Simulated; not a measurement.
# TePd4: one candidate of a structure search, part 2 of 2

Aim: relax a trial structure of TePd4 and see where it ends.

DFT PBE, scalar-relativistic, plane waves, PAW.

## 4. Spin check on a coarse mesh

Input file input.yaml:

```yaml
crystal:
  lattice:
    - [4.9010041003, 0.0, 0.0]
    - [0.0, 4.9010041003, 0.0]
    - [0.0, 0.0, 4.9010041003]
  atoms:
    - { symbol: Te, position: [0.5, 0.5, 0.5] }
    - { symbol: Pd, position: [0.0, 0.0, 0.0], spin: 1.0 }
    - { symbol: Pd, position: [0.5, 0.5, 0.0], spin: 1.0 }
    - { symbol: Pd, position: [0.5, 0.0, 0.5], spin: 1.0 }
    - { symbol: Pd, position: [0.0, 0.5, 0.5], spin: 1.0 }
basis:
  ecutwfc: 420
kpoints:
  mp_grid: { grid: [4, 4, 4] }
hamiltonian:
  xc: pbe
scf:
  occupations: { method: gaussian, width: 0.1 }
  lower_state_search: "off"
output:
  forces: true
  stress: true
  eigenvalues: true
  populations: true
magnetization:
  spin_polarized: true
```

On the command line:

```sh
> dft run input.yaml --threads 1 --pin off --max-ram 2560MiB --backend cpu --events-out ev --progress --plain --runs-dir out
```

Log, cut to the lines that bear on the results:

```text
[...]
SCF converged after 18 iterations
Magnetization: 0.0000 μB (44.0000 up, 44.0000 down)
Absolute magnetization: 0.0000 μB (∫|ρ↑−ρ↓|, with the PAW one-centre terms)
Spin contamination: 0.0000 ħ² per cell (⟨S²⟩ above its minimum at these occupations)
Per-site moments (μB) at R_I (Å): [(-5.7649387335117544e-8, 1.010832095686875), (9.055137675226058e-6, 1.4295324590023968), (1.2788757914624508e-7, 1.010832095686875), (1.2788757921520732e-7, 1.010832095686875), (1.278875794455193e-7, 1.010832095686875)]
Free energy (F): -34868.513410 eV
[...]
E sigma→0 (E₀):  -34868.504020 eV
Entropy (-TS):   -0.018779 eV (-3.756 meV/atom)
Fermi energy:    10.950498 eV
[...]
--- Forces (eV/Å), atoms counted from 1 ---
  atom   1  Te     0.00000000    -0.00000000    -0.00000000
  atom   2  Pd    -0.00000000    -0.00000000    -0.00000000
  atom   3  Pd     0.00000000     0.00000000     0.00000000
  atom   4  Pd     0.00000000    -0.00000000    -0.00000000
  atom   5  Pd     0.00000000    -0.00000000     0.00000000
[...]
--- Stress (GPa, compression-positive) ---
        0.174444       0.000000       0.000000
        0.000000       0.174444       0.000000
        0.000000       0.000000       0.174444
  P = ⅓ Tr σ = 0.1744 GPa (1.744 kbar)
--- Band table (eV; the first three rows and the last of 20) ---
[...]
--- Löwdin populations: 5 sites ---
  site symbol       q [e]    m [muB]
     0     Te     16.8060    -0.0000
     1     Pd     17.5503     0.0000
     2     Pd     17.5071     0.0000
     3     Pd     17.5071     0.0000
     4     Pd     17.5071     0.0000
  spilling = 0.012753 (of n_electrons = 88.000000)
```

Wall time 27 s (1 thread of Intel Xeon at 2.50GHz (Skylake/Cascade Lake), shared host); peak memory 0.46 GiB.

Site by site:

```
atom  Löwdin electrons
 Te1             16.81
 Pd2             17.55
 Pd3             17.51
 Pd4             17.51
 Pd5             17.51
```

The Löwdin counts miss 1.12 of the 88 electrons, which the atomic orbitals do not span, so they are no charges.

The same cell is solved with trial moments on Pd. The largest site moment that stays is 0.00 μB and the cell's total 0.00 μB. The workflow keeps spin only above 0.25 μB on a site, so the next run goes without spin.

## 5. Full relaxation

The end of the coarse run is made exact in the group found at a tolerance of 0.06 Å and reduced to its primitive cell.

Input file input.yaml:

```yaml
crystal:
  lattice:
    - [4.9010041003, 0.0, 0.0]
    - [0.0, 4.9010041003, 0.0]
    - [0.0, 0.0, 4.9010041003]
  atoms:
    - { symbol: Te, position: [0.5, 0.5, 0.5] }
    - { symbol: Pd, position: [0.0, 0.0, 0.0] }
    - { symbol: Pd, position: [0.5, 0.5, 0.0] }
    - { symbol: Pd, position: [0.5, 0.0, 0.5] }
    - { symbol: Pd, position: [0.0, 0.5, 0.5] }
basis:
  ecutwfc: 420
kpoints:
  mp_grid: { grid: [8, 8, 8] }
hamiltonian:
  xc: pbe
scf:
  occupations: { method: gaussian, width: 0.1 }
output:
  forces: true
  stress: true
  eigenvalues: true
  write_density: true
  write_potential: true
  elf: true
  volumetric_format: npy
relax:
  adjacent_minimum: "off"
  f_tol: 0.01
  max_steps: 80
  cell: { stress_tol: 0.05 }
```

On the command line:

```sh
> dft run input.yaml --threads 1 --pin off --max-ram 2560MiB --backend cpu --events-out ev --progress --plain --runs-dir out
```

Log, cut to the lines that bear on the results:

```text
Warning: RAYON_NUM_THREADS=1 ignored (pool sized by the plan → 1); use --threads N
[...]
[... 4 set-up lines as earlier in the session ...]
[...]
Crystal: 5 atoms, lattice volume = 117.721 Å³
Basis set: ecut = 420 eV, 2325 PW (Γ), exchange–correlation on 72×72×72 points (8 copies of the dense FFT grid, shifted against one another)
Bands: 53, of which v1, the nominal top of the filled ones, is band 44 counted from 1 (43 counted from 0)
[... 1 set-up line as earlier in the session ...]
Space group: Pm-3m (ITA 221), of the structure as read, at distance tolerance 4.9e-5 Å
k-points: 35 of 512
[...]
SCF iter   1: F=—  HF=-34868.563454 eV  |F-HF|=—  |Δ(HF+E_count)|=         —  Δρ=1.02e-2  dr2=2.90e-1  ethr=1.77e-3  ⟨swp⟩=6.4  Hψ=7293  notcnv=0  defer=10
[...]
  atom   3  Pd     0.00000000    -0.00000000    -0.00000000
  atom   4  Pd     0.00000000    -0.00000000     0.00000000
  atom   5  Pd     0.00000000     0.00000000    -0.00000000
[...]
--- Stress (GPa, compression-positive) ---
        0.032072       0.000000       0.000000
        0.000000       0.032072      -0.000000
        0.000000      -0.000000       0.032072
  P = ⅓ Tr σ = 0.0321 GPa (0.321 kbar)
--- Band table (eV; the first three rows and the last of 35) ---
[...]
--- Relaxed structure (1 steps of the walk, 1 accepted, 1 SCFs on fresh bases) ---
  F+E_penalty+E_count = -34868.53255564 eV   max|allowed force component| = 4.944e-29 eV/Å   (the final SCF, on the basis selected at the relaxed cell)
  cell:  # Å, volume = 117.7213 Å³
    - [4.9010041003, 0.0, 0.0]
    - [0.0, 4.9010041003, 0.0]
    - [0.0, 0.0, 4.9010041003]
  atoms:
    - { symbol: Te, position: [0.5, 0.5, 0.5] }
    - { symbol: Pd, position: [0.0, 0.0, 0.0] }
    - { symbol: Pd, position: [0.5, 0.5, 0.0] }
    - { symbol: Pd, position: [0.5, 0.0, 0.5] }
    - { symbol: Pd, position: [0.0, 0.5, 0.5] }
```

Wall time 53 s (1 thread of Intel Xeon at 2.50GHz (Skylake/Cascade Lake), shared host); peak memory 0.5 GiB.

Step by step:

| step | energy from step 1 (eV/cell) | largest force component (eV/Å) | pressure (GPa) | volume (Å³) |
| --- | --- | --- | --- | --- |
| 1 | 0.0000 | 0.0000 | 0.03 | 117.72 |
| 2 | 0.0000 | 0.0000 | 0.03 | 117.72 |

Step 1 is the start. Step 2 repeats the geometry before it on a plane-wave basis chosen anew for that cell, so its energy need not be comparable with the rows above.

|  | before | after | change |
| --- | --- | --- | --- |
| a (Å) | 4.901 | 4.901 | 0.0 % |
| b (Å) | 4.901 | 4.901 | 0.0 % |
| c (Å) | 4.901 | 4.901 | 0.0 % |
| volume (Å³/atom) | 23.54 | 23.54 | 0.0 % |
| shortest distance (Å) | 2.451 | 2.451 | 0.0 % |
| space group (0.01 Å) | Pm-3m | Pm-3m | same |

Forces and stress were held to the start's 48 operations: a distortion of lower symmetry was not tested.

Density in a lattice plane of the grid's cell (edges 4.90 and 4.90 Å, at 0.500 of the third edge), which holds Te and Pd.

Values in e/Å³, 12 rows by 12 columns:
```
 0.03  0.04  0.07  0.19  1.13  6.08  9.53  6.08  1.13  0.19  0.07  0.04
 0.06  0.07  0.07  0.13  0.38  1.10  1.80  1.10  0.38  0.13  0.07  0.07
 0.24  0.19  0.13  0.15  0.27  0.47  0.60  0.47  0.27  0.15  0.13  0.19
 2.00  1.13  0.38  0.27  0.43  0.84  1.30  0.84  0.43  0.27  0.38  1.13
 9.95  6.08  1.10  0.47  0.84  4.34  8.49  4.34  0.84  0.47  1.10  6.08
13.62  9.53  1.80  0.60  1.30  8.49 15.81  8.49  1.30  0.60  1.80  9.53
 9.95  6.08  1.10  0.47  0.84  4.34  8.49  4.34  0.84  0.47  1.10  6.08
 2.00  1.13  0.38  0.27  0.43  0.84  1.30  0.84  0.43  0.27  0.38  1.13
 0.24  0.19  0.13  0.15  0.27  0.47  0.60  0.47  0.27  0.15  0.13  0.19
 0.06  0.07  0.07  0.13  0.38  1.10  1.80  1.10  0.38  0.13  0.07  0.07
 0.03  0.04  0.07  0.19  1.13  6.08  9.53  6.08  1.13  0.19  0.07  0.04
 0.03  0.03  0.06  0.24  2.00  9.95 13.62  9.95  2.00  0.24  0.06  0.03
```
Columns run along the first of these edges and rows up along the second, over one cell in 12 and 12 even steps from the bottom left corner. Atoms in the plane (fractional): Te at (0.50, 0.50), Pd at (0.50, 0.00), Pd at (0.00, 0.50).

ELF in the same plane.

Ten even steps from ' ' (0.02) to '@' (0.55):
```
    ......::--==##@@@@##**##@@@@##==--::......  
..........::::==**%%@@@@%%@@@@%%**==::::........
..........::::--==++**######**++==--::::........
::::::::..::::------==========------::::..::::::
------::::::--==++**************++==--::::::----
++++==------++##%%%%%%%%%%%%%%%%%%##++------==++
@@%%##**==--**%%%%%%##******##%%%%%%**--==**##%%
@@@@@@%%++==**%%%%##==::::::==##%%%%**==++%%@@@@
**##@@%%**==**%%##++..      ..++##%%**==**%%@@##
==++%%%%**==**%%##==..  ..  ..==##%%**==**%%%%++
**##@@%%**==**%%##++..      ..++##%%**==**%%@@##
@@@@@@%%++==**%%%%##==::::::==##%%%%**==++%%@@@@
@@%%##**==--**%%%%%%##******##%%%%%%**--==**##%%
++++==------++##%%%%%%%%%%%%%%%%%%##++------==++
------::::::--==++**************++==--::::::----
::::::::..::::------==========------::::..::::::
..........::::--==++**######**++==--::::........
..........::::==**%%@@@@%%@@@@%%**==::::........
    ......::--==##@@@@##**##@@@@##==--::......  
    ......::--++%%@@%%++==++%%@@%%++--::......  
```
Columns run along the first of these edges and rows up along the second, over one cell in 24 and 20 even steps from the bottom left corner. Atoms in the plane (fractional): Te at (0.50, 0.50), Pd at (0.50, 0.00), Pd at (0.00, 0.50).

Both are smooth fields of the valence electrons: close to the nuclei they are not physical.

Maxima of ELF outside the ion cores: 0.49 beside Te, off the lines to its neighbours, 1.3 Å from Te; 0.48 in the shell around Te, 0.9 Å from Te.

## 6. Summary of results

The summary covers parts 1 to 2. Changes of volume or cell count from the first structure of part 1.

```
                              quantity                                                                      value
symmetry at the end (tolerance 0.05 Å)                                                space group Pm-3m (No. 221)
                     conventional cell  a = 4.901 Å, b = 4.901 Å, c = 4.901 Å, α = 90.00°, β = 90.00°, γ = 90.00°
                                volume                                                              23.54 Å³/atom
              energy over the elements                                                              +0.57 eV/atom
                       gap on the mesh                                                               none (metal)
```

In words: The space group Pm-3m (No. 221) is kept, and the volume per atom grows by 23.3 % from the first guess. The formation energy is positive, so the separate elements lie lower. No finished test with a distortion of lower symmetry is shown, so the end may be a saddle point. Spin-orbit coupling is left out for Te. Other magnetic orders were not searched.
